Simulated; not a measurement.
# Cu3Pt: energies, forces and stress near the listed structure

A set of self-consistent runs on Cu3Pt under distortions that keep the symmetry, to map its energy surface near the listed cell.

Method: DFT PBE, scalar-relativistic, plane waves, PAW.

1 further run of the same task is left out (set aside as unsound or not needed).

**1. Starting point**

The structure is cubic, space group Pm-3m (No. 221). Conventional cell: a = 3.710 Å, b = 3.710 Å, c = 3.710 Å, α = 90.00°, β = 90.00°, γ = 90.00°. Cu (site symmetry 4/mmm) has 8 Cu at 2.62 Å and 4 Pt at 2.62 Å as nearest neighbours. Around Pt (site symmetry m-3m) lie 12 Cu at 2.62 Å.

Coordinates:

```cif
data_structure
_symmetry_space_group_name_H-M 'P 1'
_symmetry_Int_Tables_number 1
_cell_length_a 3.7100
_cell_length_b 3.7100
_cell_length_c 3.7100
_cell_angle_alpha 90.000
_cell_angle_beta 90.000
_cell_angle_gamma 90.000
_cell_volume 51.06
loop_
_atom_site_label
_atom_site_type_symbol
_atom_site_fract_x
_atom_site_fract_y
_atom_site_fract_z
_atom_site_occupancy
Cu1 Cu 0.00000 0.50000 0.50000 1
Cu2 Cu 0.50000 0.00000 0.50000 1
Cu3 Cu 0.50000 0.50000 0.00000 1
Pt1 Pt 0.00000 0.00000 0.00000 1
```

The structure comes from the Crystallography Open Database.

**2. A change within the space group**

Against the listed cell: strain xx, yy, zz, yz, xz, xy = +2.7, +2.7, +2.7, +0.0, +0.0, +0.0 %.

The input, input.yaml:

```yaml
crystal:
  lattice:
    - [3.8087973, 0.0, 0.0]
    - [0.0, 3.8087973, 0.0]
    - [0.0, 0.0, 3.8087973]
  atoms:
    - { symbol: Cu, position: [0.0, 0.5, 0.5] }
    - { symbol: Cu, position: [0.5, 0.0, 0.5] }
    - { symbol: Cu, position: [0.5, 0.5, 0.0] }
    - { symbol: Pt, position: [0.0, 0.0, 0.0] }
basis:
  ecutwfc: 420
kpoints:
  mp_grid: { grid: [12, 12, 12] }
hamiltonian:
  xc: pbe
scf:
  occupations: { method: gaussian, width: 0.1 }
output:
  forces: true
  stress: true
  eigenvalues: true
```

The log of the run (excerpt; [...] marks lines left out):

```text
Warning: RAYON_NUM_THREADS=1 ignored (pool sized by the plan → 1); use --threads N
[...]
Pseudopotentials: kind: paw
Pseudopotential: Cu, paw, valence charge 19, recommended cutoff 420 eV (normal), Cu.paw
Pseudopotential: Pt, paw, valence charge 18, recommended cutoff 420 eV (normal), Pt.paw
Functional definition: PBE
[...]
Crystal: 4 atoms, lattice volume = 55.254 Å³
Basis set: ecut = 420 eV, 1045 PW (Γ), exchange–correlation on 54×54×54 points (8 copies of the dense FFT grid, shifted against one another)
Bands: 45, of which v1, the nominal top of the filled ones, is band 38 counted from 1 (37 counted from 0)
Symmetry: 48 space group operations
Space group: Pm-3m (ITA 221), of the structure as read, at distance tolerance 3.8e-5 Å
k-points: 84 of 1728
[...]
SCF iter   1: F=—  HF=-32398.979207 eV  |F-HF|=—  |Δ(HF+E_count)|=         —  Δρ=2.47e-3  dr2=1.75e-3  ethr=1.77e-3  ⟨swp⟩=5.6  Hψ=12275  notcnv=0  defer=44
[...]
SCF iter   7: F=-32398.980034 eV  HF=-32398.980034 eV  |F-HF|=7.19e-9  |Δ(HF+E_count)|=   3.42e-9  Δρ=4.17e-6  dr2=9.24e-9  ethr=1.33e-10  ⟨swp⟩=7.7  Hψ=14562  notcnv=0
[...]
SCF converged after 7 iterations
Free energy (F): -32398.980034 eV
[...]
E sigma→0 (E₀):  -32398.976063 eV
Entropy (-TS):   -0.007942 eV (-1.986 meV/atom)
Fermi energy:    16.309586 eV
[...]
--- Forces (eV/Å), atoms counted from 1 ---
  atom   1  Cu     0.00000000     0.00000000     0.00000000
  atom   2  Cu     0.00000000    -0.00000000     0.00000000
  atom   3  Cu     0.00000000     0.00000000     0.00000000
  atom   4  Pt     0.00000000    -0.00000000     0.00000000
[...]
--- Stress (GPa, compression-positive) ---
       -9.280683       0.000000       0.000000
        0.000000      -9.280683       0.000000
       -0.000000       0.000000      -9.280683
  P = ⅓ Tr σ = -9.2807 GPa (-92.807 kbar)
--- Band table (eV; the first three rows and the last of 84) ---
[...]
```

Wall time 6.3 s (1 thread of an x86-64 CPU, shared host); peak memory 0.5 GiB.

**3. A change within the space group**


input.yaml, as its differences from that of step 2:

```diff
@@ -2,5 +2,5 @@
   lattice:
-    - [3.8087973, 0.0, 0.0]
-    - [0.0, 3.8087973, 0.0]
-    - [0.0, 0.0, 3.8087973]
+    - [3.5657552, 0.0, 0.0]
+    - [0.0, 3.5657552, 0.0]
+    - [0.0, 0.0, 3.5657552]
   atoms:
```

The log of the run (excerpt; [...] marks lines left out):

```text
Warning: RAYON_NUM_THREADS=1 ignored (pool sized by the plan → 1); use --threads N
[...]
[... 4 set-up lines as earlier in the session ...]
[...]
Crystal: 4 atoms, lattice volume = 45.337 Å³
Basis set: ecut = 420 eV, 895 PW (Γ), exchange–correlation on 48×48×48 points (8 copies of the dense FFT grid, shifted against one another)
Bands: 45, of which v1, the nominal top of the filled ones, is band 38 counted from 1 (37 counted from 0)
[... 1 set-up line as earlier in the session ...]
Space group: Pm-3m (ITA 221), of the structure as read, at distance tolerance 3.6e-5 Å
k-points: 84 of 1728
[...]
SCF iter   1: F=—  HF=-32398.533364 eV  |F-HF|=—  |Δ(HF+E_count)|=         —  Δρ=3.08e-3  dr2=1.64e-3  ethr=1.77e-3  ⟨swp⟩=5.5  Hψ=12193  notcnv=0  defer=47
[...]
SCF iter   7: F=-32398.534285 eV  HF=-32398.534285 eV  |F-HF|=1.28e-9  |Δ(HF+E_count)|=   2.34e-8  Δρ=2.32e-6  dr2=2.07e-9  ethr=1.33e-10  ⟨swp⟩=3.6  Hψ=10146  notcnv=0
[...]
SCF converged after 7 iterations
Free energy (F): -32398.534285 eV
[...]
E sigma→0 (E₀):  -32398.530850 eV
Entropy (-TS):   -0.006870 eV (-1.717 meV/atom)
Fermi energy:    21.151693 eV
[...]
--- Forces (eV/Å), atoms counted from 1 ---
  atom   1  Cu     0.00000000     0.00000000    -0.00000000
  atom   2  Cu    -0.00000000    -0.00000000     0.00000000
  atom   3  Cu     0.00000000    -0.00000000    -0.00000000
  atom   4  Pt    -0.00000000     0.00000000     0.00000000
[...]
--- Stress (GPa, compression-positive) ---
       31.545756       0.000000       0.000000
        0.000000      31.545756       0.000000
        0.000000       0.000000      31.545756
  P = ⅓ Tr σ = 31.5458 GPa (315.458 kbar)
--- Band table (eV; the first three rows and the last of 84) ---
[...]
```

Wall time 5.3 s (1 thread of an x86-64 CPU, shared host); peak memory 0.47 GiB.

**4. Summary of results**

| step | case | energy (meV/atom) | pressure (GPa) | largest force (eV/Å) | gap on the mesh (eV) |
| --- | --- | --- | --- | --- | --- |
| 2 | a change within the space group | +0.0 | -9.3 | 0.00 | 0.00 |
| 3 | a change within the space group | +111.3 | 31.5 | 0.00 | 0.00 |

Energies are counted from step 2, with the smearing taken to zero. A gap of 0.00 means none on the mesh at this level.

**Reading.** The distorted cells of the listed formula and level show no gap on the mesh. The runs treat Pt without spin-orbit coupling.
